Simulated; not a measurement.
# Ba₂NCl: a line through a two-coordinate scan

How does the energy of Ba2NCl (R-3m, No. 166; 4 atoms in the cell) vary with c/a of the conventional cell at fixed volume, at shift of Ba1 along [0 0 1] = −0.05 Å?

Computed with an electronic-structure code (DFT PBE, scalar-relativistic, plane waves, PAW, unless a step's input says otherwise).

17 further runs of the same task are left out: 1 that didn't finish, 16 set aside as unsound or not needed.

## 1. The system as given

The structure is trigonal, space group R-3m (No. 166). Conventional cell: a = 4.123 Å, b = 4.123 Å, c = 22.978 Å, α = 90.00°, β = 90.00°, γ = 120.00°. Ba (site symmetry 3m) has 3 N at 2.80 Å and 3 Cl at 3.35 Å as nearest neighbours. N (site symmetry -3m) has 6 Ba at 2.80 Å as nearest neighbours. Around Cl (site symmetry -3m) lie 6 Ba at 3.35 Å.

Coordinates:

```cif
data_structure
_symmetry_space_group_name_H-M 'P 1'
_symmetry_Int_Tables_number 1
_cell_length_a 8.0207
_cell_length_b 8.0207
_cell_length_c 8.0207
_cell_angle_alpha 29.785
_cell_angle_beta 29.785
_cell_angle_gamma 29.785
_cell_volume 112.75
loop_
_atom_site_label
_atom_site_type_symbol
_atom_site_fract_x
_atom_site_fract_y
_atom_site_fract_z
_atom_site_occupancy
Ba1 Ba 0.23093 0.23093 0.23093 1
Ba2 Ba 0.76907 0.76907 0.76907 1
N1 N 0.50000 0.50000 0.50000 1
Cl1 Cl 0.00000 0.00000 0.00000 1
```

It goes back to an entry of the Materials Project, which need not be the stable form.

This cell was relaxed beforehand with the same method: volume 28.19 Å³/atom, gap on the mesh 1.16 eV.

## 2. Plan of the line

Atoms count from 1 in the order of the input.

The energy is mapped over a free internal coordinate and the cell.

The axes are (1) shift of Ba1 along [0 0 1], its symmetry partners moved as symmetry demands (measured in the relaxed cell): 7 values from −0.15 Å; (2) c/a of the conventional cell at fixed volume: 7 values from 5.128 to 6.019.

Nothing else is relaxed (all other coordinates fixed). Energies count from the relaxed crystal. Points are written as (first, second).

## 3. Point (−0.05 Å, 5.128)

Contents of input.yaml:

```yaml
crystal:
  lattice:
    - [2.1194891616, 1.223687638, 7.24526175]
    - [-2.1194891616, 1.223687638, 7.24526175]
    - [0.0, -2.447375276, 7.24526175]
  atoms:
    - { symbol: Ba, position: [0.2287521346, 0.2287521346, 0.2287521346] }
    - { symbol: Ba, position: [0.7712478654, 0.7712478654, 0.7712478654] }
    - { symbol: "N", position: [0.5, 0.5, 0.5] }
    - { symbol: Cl, position: [0.0, 0.0, 0.0] }
basis:
  ecutwfc: 520.0
kpoints:
  mp_grid: { grid: [9, 9, 9] }
hamiltonian:
  xc: pbe
scf:
  occupations: { method: gaussian, width: 0.05 }
output:
  forces: true
  stress: true
  eigenvalues: true
```

On the command line:

```
> dft run input.yaml --threads 1 --pin off --max-ram 2048MiB --backend cpu --events-out ev --progress --plain --runs-dir out
```

The program printed, cut to the lines that bear on the results:

```text
Warning: RAYON_NUM_THREADS=1 ignored (pool sized by the plan → 1); use --threads N
[...]
Pseudopotentials: kind: paw
Pseudopotential: Ba, paw, valence charge 10, recommended cutoff 420 eV (normal), Ba.paw
Pseudopotential: N, paw, valence charge 5, recommended cutoff 420 eV (normal), N.paw
Pseudopotential: Cl, paw, valence charge 7, recommended cutoff 420 eV (normal), Cl.paw
Functional definition: PBE
[...]
Crystal: 4 atoms, lattice volume = 112.748 Å³
Basis set: ecut = 520 eV, 3033 PW (Γ), FFT grids on a1−a3, a2−a3, a3, exchange–correlation on 64×64×120 points (8 copies of the dense FFT grid, shifted against one another)
Bands: 20, of which v1, the nominal top of the filled ones, is band 16 counted from 1 (15 counted from 0)
Symmetry: 12 space group operations
Space group: R-3m (ITA 166), of the structure as read, at distance tolerance 4.8e-5 Å
k-points: 85 of 729
[...]
SCF iter   1: F=—  HF=-13367.838661 eV  |F-HF|=—  |Δ(HF+E_count)|=         —  Δρ=9.80e-4  dr2=9.65e-4  ethr=1.77e-3  ⟨swp⟩=7.4  Hψ=9909  notcnv=0
[...]
SCF iter   7: F=-13367.839142 eV  HF=-13367.839142 eV  |F-HF|=1.33e-8  |Δ(HF+E_count)|=   6.00e-7  Δρ=2.90e-6  dr2=1.41e-8  ethr=3.13e-10  ⟨swp⟩=7.0  Hψ=8570  notcnv=0
[...]
SCF converged after 7 iterations
Free energy (F): -13367.839142 eV
[...]
E sigma→0 (E₀):  -13367.839142 eV
Fermi energy:    8.471139 eV
[...]
--- Forces (eV/Å), atoms counted from 1 ---
  atom   1  Ba     0.00000000    -0.00000000     0.60839308
  atom   2  Ba    -0.00000000     0.00000000    -0.60839308
  atom   3  N      0.00000000    -0.00000000     0.00000000
  atom   4  Cl     0.00000000     0.00000000     0.00000000
[...]
--- Stress (GPa, compression-positive) ---
       -0.668142       0.000000      -0.000000
        0.000000      -0.668142       0.000000
       -0.000000       0.000000       3.009783
  P = ⅓ Tr σ = 0.5578 GPa (5.578 kbar)
--- Band table (eV; the first three rows and the last of 85) ---
  k-point 0: bands = ["-19.2873", "-19.0540", "-8.2988", "-5.3903", "-4.2533", "-4.2533", "-4.0964", "-4.0322", "-4.0322", "-2.2603", "3.3181", "3.8710", "3.8710", "6.7036", "7.0022", "7.0022", "9.6744", "10.8166", "10.8166", "10.8871"]
[...]
```

Wall time 14 s (1 thread of Arm Neoverse V2, shared host); peak memory 0.51 GiB.

Energy on the map's scale: 27 meV/atom.

## 4. Grid point (−0.05 Å, 5.276)

Edit input.yaml of step 3 so:

```diff
@@ -2,5 +2,5 @@
   lattice:
-    - [2.1194891616, 1.223687638, 7.24526175]
-    - [-2.1194891616, 1.223687638, 7.24526175]
-    - [0.0, -2.447375276, 7.24526175]
+    - [2.0994014677, 1.2120900025, 7.3845746827]
+    - [-2.0994014677, 1.2120900025, 7.3845746827]
+    - [0.0, -2.4241800051, 7.3845746827]
   atoms:
```

On the command line:

```
> dft run input.yaml --threads 1 --pin off --max-ram 2048MiB --backend cpu --events-out ev --progress --plain --runs-dir out
```

The program printed, cut to the lines that bear on the results:

```text
[...]
SCF converged after 7 iterations
Free energy (F): -13367.881965 eV
[...]
E sigma→0 (E₀):  -13367.881965 eV
Fermi energy:    8.439039 eV
[...]
--- Forces (eV/Å), atoms counted from 1 ---
  atom   1  Ba     0.00000000    -0.00000000     0.58635125
  atom   2  Ba     0.00000000     0.00000000    -0.58635125
  atom   3  N      0.00000000     0.00000000     0.00000000
  atom   4  Cl    -0.00000000     0.00000000     0.00000000
[...]
--- Stress (GPa, compression-positive) ---
       -0.302578       0.000000       0.000000
        0.000000      -0.302578      -0.000000
        0.000000      -0.000000       2.390598
  P = ⅓ Tr σ = 0.5951 GPa (5.951 kbar)
--- Band table (eV; the first three rows and the last of 85) ---
  k-point 0: bands = ["-19.2791", "-19.0599", "-8.2520", "-5.4121", "-4.2200", "-4.2200", "-4.0930", "-4.0234", "-4.0234", "-2.2398", "3.3478", "3.9713", "3.9713", "6.6355", "6.9955", "6.9955", "9.6593", "10.8208", "10.9128", "10.9128"]
[...]
```

It took 15 s on 1 thread of Arm Neoverse V2, shared host; peak memory 0.51 GiB.

On the map this point reads 17 meV/atom.

## 5. Variant: xc_grid 3

Edit input.yaml of step 4 so:

```diff
@@ -12,2 +12,3 @@
   ecutwfc: 520.0
+  xc_grid: 3
 kpoints:
@@ -20,3 +21,3 @@
   forces: true
+  eigenvalues: true
   stress: true
-  eigenvalues: true
```

On the command line:

```
> dft run input.yaml --threads 1 --pin off --max-ram 2048MiB --backend cpu --events-out ev --progress --plain --runs-dir out
```

The program printed:

```text
Warning: RAYON_NUM_THREADS=1 ignored (pool sized by the plan → 1); use --threads N
basis.fft_grid_basis auto: the FFT boxes are laid along the combinations [[1, 0, -1], [0, 1, -1], [0, 0, 1]] of the cell's own vectors, 4.199, 4.199 and 7.772 Å long. The dense box has 32×32×60 points. Along the cell's own vectors, as sized, it would have 60×60×60, 3.52 times as many. Of the 12 symmetry operations that the crystal satisfies within crystal.symmetry.tolerance (time reversal apart; of a slab, those that keep its plane) the dense box along the cell's own vectors carries 12, and the one as laid loses 8 of those. basis.fft_grid_basis: typed keeps the cell's own vectors: state it where this run's energies or levels are differenced outside the engine with another run's, or held beside a run that keeps those vectors.
Engine: dft, aarch64-unknown-linux-gnu
Pseudopotentials: kind: paw
Pseudopotential: Ba, paw, valence charge 10, recommended cutoff 420 eV (normal), Ba.paw
Pseudopotential: N, paw, valence charge 5, recommended cutoff 420 eV (normal), N.paw
Pseudopotential: Cl, paw, valence charge 7, recommended cutoff 420 eV (normal), Cl.paw
Functional definition: PBE
  parameter kappa = 0.804
  parameter beta = 0.06672455060314922
  exchange = pbe_x(kappa = kappa, mu = beta*pi^2/3)
  correlation = pbe_c(beta = beta)
Crystal: 4 atoms, lattice volume = 112.748 Å³
Basis set: ecut = 520 eV, 3051 PW (Γ), FFT grids on a1−a3, a2−a3, a3, exchange–correlation on 96×96×180 points (27 copies of the dense FFT grid, shifted against one another)
Bands: 20, of which v1, the nominal top of the filled ones, is band 16 counted from 1 (15 counted from 0)
Symmetry: 12 space group operations
Space group: R-3m (ITA 166), of the structure as read, at distance tolerance 4.8e-5 Å
k-points: 85 of 729
Non-local potential: Ba, projectors of the file, l = 0: 3, l = 1: 2, l = 2: 2, l = 3: 2
Non-local potential: N, projectors of the file, l = 0: 2, l = 1: 2, l = 2: 1
Non-local potential: Cl, projectors of the file, l = 0: 2, l = 1: 2, l = 2: 2
PAW form: soft (Blöchl's): semilocal exchange-correlation on the pseudo side does not see the compensation charge
PAW one-centre angular grid: Ba, 194 points (default); XC on 64 Gauss nodes
PAW one-centre angular grid: N, 110 points (default); XC on 64 Gauss nodes
PAW one-centre angular grid: Cl, 110 points (default); XC on 64 Gauss nodes
Initial density: superposition of atomic densities (neutral atoms: chi_scale 0, normalization atom), corrected by the library's trained network
Initial wavefunctions: pseudopotential atomic-orbital guess
Functional: x = pbe(κ = 0.804, μ = 0.2195149727645171), c = pbe(β = 0.06672455060314922)
SCF iter   1: F=—  HF=-13367.881600 eV  |F-HF|=—  |Δ(HF+E_count)|=         —  Δρ=1.01e-3  dr2=1.18e-3  ethr=1.77e-3  ⟨swp⟩=7.4  Hψ=9941  notcnv=0
preconditioner: auto → Resta (q_TF=auto, 2.212 Å⁻¹)  ε∞=3.7  [insulator: Δε(μ)=1.102 eV  Ē_g=11.367 eV  σ=0.050 eV  W_gap=1.00  n_scr=22 (ndim 8)  ℏωp=18.5 eV  f_vac=0.020  D(μ)=0.00/eV (n_scr^D=0)  ε∞_Penn≈3.7]
SCF iter   2: F=—  HF=-13367.881599 eV  |F-HF|=—  |Δ(HF+E_count)|=   8.49e-7  Δρ=7.05e-4  dr2=7.39e-4  ethr=3.67e-6  ⟨swp⟩=2.0  Hψ=3755  notcnv=0
SCF iter   3: F=—  HF=-13367.881801 eV  |F-HF|=—  |Δ(HF+E_count)|=   2.02e-4  Δρ=4.52e-4  dr2=2.48e-4  ethr=2.31e-6  ⟨swp⟩=2.0  Hψ=2263  notcnv=0
SCF iter   4: F=—  HF=-13367.881939 eV  |F-HF|=—  |Δ(HF+E_count)|=   1.38e-4  Δρ=1.29e-4  dr2=2.93e-5  ethr=7.76e-7  ⟨swp⟩=2.0  Hψ=2370  notcnv=0
SCF iter   5: F=—  HF=-13367.881965 eV  |F-HF|=—  |Δ(HF+E_count)|=   2.57e-5  Δρ=7.51e-5  dr2=8.22e-6  ethr=9.16e-8  ⟨swp⟩=2.0  Hψ=2210  notcnv=0
SCF iter   6: F=—  HF=-13367.881971 eV  |F-HF|=—  |Δ(HF+E_count)|=   6.42e-6  Δρ=1.48e-5  dr2=4.15e-7  ethr=2.57e-8  ⟨swp⟩=2.2  Hψ=2794  notcnv=0
SCF iter   7: F=-13367.881971 eV  HF=-13367.881971 eV  |F-HF|=1.64e-8  |Δ(HF+E_count)|=   2.15e-7  Δρ=4.19e-6  dr2=2.78e-8  ethr=3.13e-10  ⟨swp⟩=6.9  Hψ=8441  notcnv=0
SCF 1 converged in 7 iterations: F = -13367.881971 eV  dr2 = 2.78e-8
SCF converged after 7 iterations
Free energy (F): -13367.881971 eV
Harris-Foulkes:  -13367.881971 eV  (|F-HF|=1.64e-8)
Internal energy: -13367.881971 eV  (E = F + TS)
E sigma→0 (E₀):  -13367.881971 eV
Fermi energy:    8.439040 eV
--- Per-component energies (eV) ---
  E_band       = -86.717693
  E_kinetic    = 628.212042
  E_local      = -1039.545942  (includes V_loc(G=0)·N_el)
  E_nonlocal   = 188.614388
  E_hartree    = 347.625953
  E_xc         = -505.623831
  E_vxc        = -472.603314  (∫ρ·V_xc dr)
  E_paw        = -11237.589736  (= ΣΔE_a)
  E_vpaw       = -86.649711  (= ΣTr[D̂ρ^β])
  E_aug_tail   = 0.000035  (compensation charges beyond the density's cutoff)
  E_ewald      = -1749.574880
  E_smearing   = -0.000000  (= −TS)
  E_closure    = 0.000000  (closes the sum)
  Σ components = -13367.881971   (vs F -13367.881971, Δ=0.00e0)
--- Forces (eV/Å), atoms counted from 1 ---
  atom   1  Ba     0.00000000    -0.00000000     0.58635222
  atom   2  Ba     0.00000000     0.00000000    -0.58635222
  atom   3  N      0.00000000     0.00000000     0.00000000
  atom   4  Cl    -0.00000000     0.00000000    -0.00000000
  max |Σ_I F_I| component: 4.21e-30 eV/Å
--- Stress (GPa, compression-positive) ---
       -0.302572       0.000000       0.000000
        0.000000      -0.302572      -0.000000
        0.000000      -0.000000       2.390601
  P = ⅓ Tr σ = 0.5952 GPa (5.952 kbar)
--- Band table (eV; the first three rows and the last of 85) ---
  k-point 0: bands = ["-19.2791", "-19.0599", "-8.2520", "-5.4121", "-4.2200", "-4.2200", "-4.0930", "-4.0234", "-4.0234", "-2.2398", "3.3478", "3.9713", "3.9713", "6.6355", "6.9955", "6.9955", "9.6593", "10.8208", "10.9128", "10.9128"]
  k-point 1: bands = ["-19.2650", "-19.0578", "-8.2330", "-5.4500", "-4.3892", "-4.2611", "-4.0736", "-4.0360", "-4.0237", "-2.1973", "3.3669", "3.8754", "3.9548", "6.7390", "6.9398", "7.0469", "10.0641", "10.4187", "11.0607", "11.1151"]
  k-point 2: bands = ["-19.2274", "-19.0541", "-8.1877", "-5.5341", "-4.6922", "-4.3517", "-4.1594", "-4.0365", "-4.0334", "-2.1177", "3.3801", "3.6213", "3.9111", "6.8751", "7.1726", "7.1896", "9.8887", "10.8034", "11.5169", "11.6202"]
  k-point 84: bands = ["-19.2605", "-19.0627", "-8.2142", "-5.5456", "-4.3342", "-4.2647", "-4.1230", "-4.0198", "-3.9343", "-2.2180", "3.3318", "3.8779", "3.9638", "6.5611", "6.9896", "7.0119", "10.0366", "11.1398", "11.2936", "11.2994"]
```

Run time: 15 s. Hardware: 1 thread of Arm Neoverse V2, shared host; peak memory 0.54 GiB.

| run | ending | energy change | pressure (GPa) | gap (eV) | force (eV/Å) | cycles | time |
| --- | --- | --- | --- | --- | --- | --- | --- |
| step 4 | converged | 0 | 0.6 | 1.10 | 0.59 | 7 | 15 s |
| variant | converged | 0.0 meV/atom | 0.6 | 1.10 | 0.59 | 7 | 15 s |

Changing the numerical grids leaves the energy as it was (0.0 meV/atom).

## 6. Point (−0.05 Å, 5.425)

Edit input.yaml of step 4 so:

```diff
@@ -2,5 +2,5 @@
   lattice:
-    - [2.0994014677, 1.2120900025, 7.3845746827]
-    - [-2.0994014677, 1.2120900025, 7.3845746827]
-    - [0.0, -2.4241800051, 7.3845746827]
+    - [2.0800542848, 1.2009199012, 7.522585656]
+    - [-2.0800542848, 1.2009199012, 7.522585656]
+    - [0.0, -2.4018398025, 7.522585656]
   atoms:
```

On the command line:

```
> dft run input.yaml --threads 1 --pin off --max-ram 2048MiB --backend cpu --events-out ev --progress --plain --runs-dir out
```

The program printed, cut to the lines that bear on the results:

```text
[...]
SCF converged after 7 iterations
Free energy (F): -13367.910211 eV
[...]
E sigma→0 (E₀):  -13367.910211 eV
Fermi energy:    8.401817 eV
[...]
--- Forces (eV/Å), atoms counted from 1 ---
  atom   1  Ba     0.00000000    -0.00000000     0.55353920
  atom   2  Ba     0.00000000     0.00000000    -0.55353920
  atom   3  N     -0.00000000     0.00000000     0.00000000
  atom   4  Cl     0.00000000     0.00000000    -0.00000000
[...]
--- Stress (GPa, compression-positive) ---
        0.048392       0.000000       0.000000
        0.000000       0.048392      -0.000000
        0.000000      -0.000000       1.670508
  P = ⅓ Tr σ = 0.5891 GPa (5.891 kbar)
--- Band table (eV; the first three rows and the last of 85) ---
  k-point 0: bands = ["-19.2792", "-19.0738", "-8.1984", "-5.4386", "-4.1945", "-4.1945", "-4.0979", "-4.0204", "-4.0204", "-2.2211", "3.3808", "4.0787", "4.0787", "6.5723", "6.9922", "6.9922", "9.6294", "10.7761", "10.9983", "10.9983"]
[...]
```

It took 14 s on 1 thread of Arm Neoverse V2, shared host; peak memory 0.51 GiB.

Energy on the map's scale: 10 meV/atom.

## 7. Grid point (−0.05 Å, 5.573)

Edit input.yaml of step 6 so:

```diff
@@ -2,5 +2,5 @@
   lattice:
-    - [2.0800542848, 1.2009199012, 7.522585656]
-    - [-2.0800542848, 1.2009199012, 7.522585656]
-    - [0.0, -2.4018398025, 7.522585656]
+    - [2.0613928778, 1.1901457329, 7.6594033002]
+    - [-2.0613928778, 1.1901457329, 7.6594033002]
+    - [0.0, -2.3802914658, 7.6594033002]
   atoms:
```

On the command line:

```
> dft run input.yaml --threads 1 --pin off --max-ram 2048MiB --backend cpu --events-out ev --progress --plain --runs-dir out
```

The program printed, cut to the lines that bear on the results:

```text
Warning: RAYON_NUM_THREADS=1 ignored (pool sized by the plan → 1); use --threads N
[...]
Pseudopotentials: kind: paw
Pseudopotential: Ba, paw, valence charge 10, recommended cutoff 420 eV (normal), Ba.paw
Pseudopotential: N, paw, valence charge 5, recommended cutoff 420 eV (normal), N.paw
Pseudopotential: Cl, paw, valence charge 7, recommended cutoff 420 eV (normal), Cl.paw
Functional definition: PBE
[...]
Crystal: 4 atoms, lattice volume = 112.748 Å³
Basis set: ecut = 520 eV, 3065 PW (Γ), FFT grids on a1−a3, a2−a3, a3, exchange–correlation on 64×64×120 points (8 copies of the dense FFT grid, shifted against one another)
Bands: 20, of which v1, the nominal top of the filled ones, is band 16 counted from 1 (15 counted from 0)
Symmetry: 12 space group operations
Space group: R-3m (ITA 166), of the structure as read, at distance tolerance 4.8e-5 Å
k-points: 85 of 729
[...]
SCF iter   7: F=-13367.923562 eV  HF=-13367.923562 eV  |F-HF|=2.26e-8  |Δ(HF+E_count)|=   4.21e-7  Δρ=3.40e-6  dr2=2.55e-8  ethr=3.13e-10  ⟨swp⟩=7.0  Hψ=8485  notcnv=0
[...]
SCF converged after 7 iterations
Free energy (F): -13367.923562 eV
[...]
E sigma→0 (E₀):  -13367.923562 eV
Fermi energy:    8.359113 eV
[...]
--- Forces (eV/Å), atoms counted from 1 ---
  atom   1  Ba    -0.00000000     0.00000000     0.50973795
  atom   2  Ba     0.00000000    -0.00000000    -0.50973795
  atom   3  N     -0.00000000     0.00000000     0.00000000
  atom   4  Cl    -0.00000000     0.00000000     0.00000000
[...]
--- Stress (GPa, compression-positive) ---
        0.389262       0.000000      -0.000000
        0.000000       0.389262      -0.000000
       -0.000000      -0.000000       0.851439
  P = ⅓ Tr σ = 0.5433 GPa (5.433 kbar)
--- Band table (eV; the first three rows and the last of 85) ---
  k-point 0: bands = ["-19.2875", "-19.0955", "-8.1384", "-5.4693", "-4.1768", "-4.1768", "-4.1106", "-4.0231", "-4.0231", "-2.2048", "3.4170", "4.1929", "4.1929", "6.5136", "6.9921", "6.9921", "9.5842", "10.7515", "11.0716", "11.0716"]
[...]
```

It took 14 s on 1 thread of Arm Neoverse V2, shared host; peak memory 0.51 GiB.

On the map this point reads 6 meV/atom.

## 8. Point (−0.05 Å, 5.722)

Edit input.yaml of step 7 so:

```diff
@@ -2,5 +2,5 @@
   lattice:
-    - [2.0613928778, 1.1901457329, 7.6594033002]
-    - [-2.0613928778, 1.1901457329, 7.6594033002]
-    - [0.0, -2.3802914658, 7.6594033002]
+    - [2.0433876548, 1.1797504126, 7.7949789997]
+    - [-2.0433876548, 1.1797504126, 7.7949789997]
+    - [0.0, -2.3595008251, 7.7949789997]
   atoms:
@@ -22 +22,5 @@
   eigenvalues: true
+  write_density: true
+  write_potential: true
+  elf: true
+  volumetric_format: npy
```

On the command line:

```
> dft run input.yaml --threads 1 --pin off --max-ram 2048MiB --backend cpu --events-out ev --progress --plain --runs-dir out
```

The program printed, cut to the lines that bear on the results:

```text
[...]
SCF converged after 7 iterations
Free energy (F): -13367.921685 eV
[...]
E sigma→0 (E₀):  -13367.921685 eV
Fermi energy:    8.310871 eV
[...]
--- Forces (eV/Å), atoms counted from 1 ---
  atom   1  Ba     0.00000000     0.00000000     0.45512673
  atom   2  Ba     0.00000000    -0.00000000    -0.45512673
  atom   3  N      0.00000000     0.00000000    -0.00000000
  atom   4  Cl     0.00000000    -0.00000000     0.00000000
[...]
--- Stress (GPa, compression-positive) ---
        0.724614       0.000000       0.000000
        0.000000       0.724614      -0.000000
        0.000000      -0.000000      -0.063255
  P = ⅓ Tr σ = 0.4620 GPa (4.620 kbar)
--- Band table (eV; the first three rows and the last of 85) ---
  k-point 0: bands = ["-19.3039", "-19.1248", "-8.0723", "-5.5035", "-4.1666", "-4.1666", "-4.1311", "-4.0313", "-4.0313", "-2.1912", "3.4564", "4.3136", "4.3136", "6.4591", "6.9952", "6.9952", "9.5245", "10.7438", "11.1317", "11.1317"]
[...]
```

Run time: 17 s. Hardware: 1 thread of Arm Neoverse V2, shared host; peak memory 0.51 GiB.

The maps below are laid out on this run's own conventional cell (a, b, c = 4.087, 4.087, 23.385 Å).

Density in a lattice plane of the grid's cell (edges 4.09 and 23.38 Å, at 0.000 of the third edge), which holds Ba and N and Cl.

Values in e/Å³, 12 rows by 6 columns:
```
 0.03  0.04  0.13  0.26  0.13  0.04
 0.13  0.10  0.14  0.22  0.14  0.10
 1.17  1.17  0.14  0.03  0.14  1.17
 0.01  0.03  0.14  0.28  0.14  0.03
 0.03  0.04  0.14  0.28  0.14  0.04
 3.53  1.22  0.15  0.06  0.15  1.22
 0.03  0.04  0.14  0.28  0.14  0.04
 0.01  0.03  0.14  0.28  0.14  0.03
 1.17  1.17  0.14  0.03  0.14  1.17
 0.13  0.10  0.14  0.22  0.14  0.10
 0.03  0.04  0.13  0.26  0.13  0.04
-0.27  1.47  0.15  0.02  0.15  1.47
```
Columns run along the first of these edges and rows up along the second, over one cell in 6 and 12 even steps from the bottom left corner. Atoms in the plane (fractional): Ba at (1.00, 0.23), Ba at (0.00, 0.77), N at (1.00, 0.50), Cl at (0.00, 0.00).

ELF in the same plane.

Ten even steps from '0' (0.00) to '9' (0.88):
```
860006
004740
002220
991419
493039
002620
006860
001210
732723
093039
732723
001210
006860
002620
493039
991419
002220
004740
860006
197079
```
Columns run along the first of these edges and rows up along the second, over one cell in 6 and 20 even steps from the bottom left corner. Atoms in the plane (fractional): Ba at (1.00, 0.23), Ba at (0.00, 0.77), N at (1.00, 0.50), Cl at (0.00, 0.00).

Both are smooth fields of the valence electrons: close to the nuclei they are not physical.

The highest ELF values outside the cores: 0.88 in the shell around Cl, 0.8 Å from Cl; 0.83 in the shell around N, 0.7 Å from N.

Energy on the map's scale: 7 meV/atom.

[end of part 1 of 2]
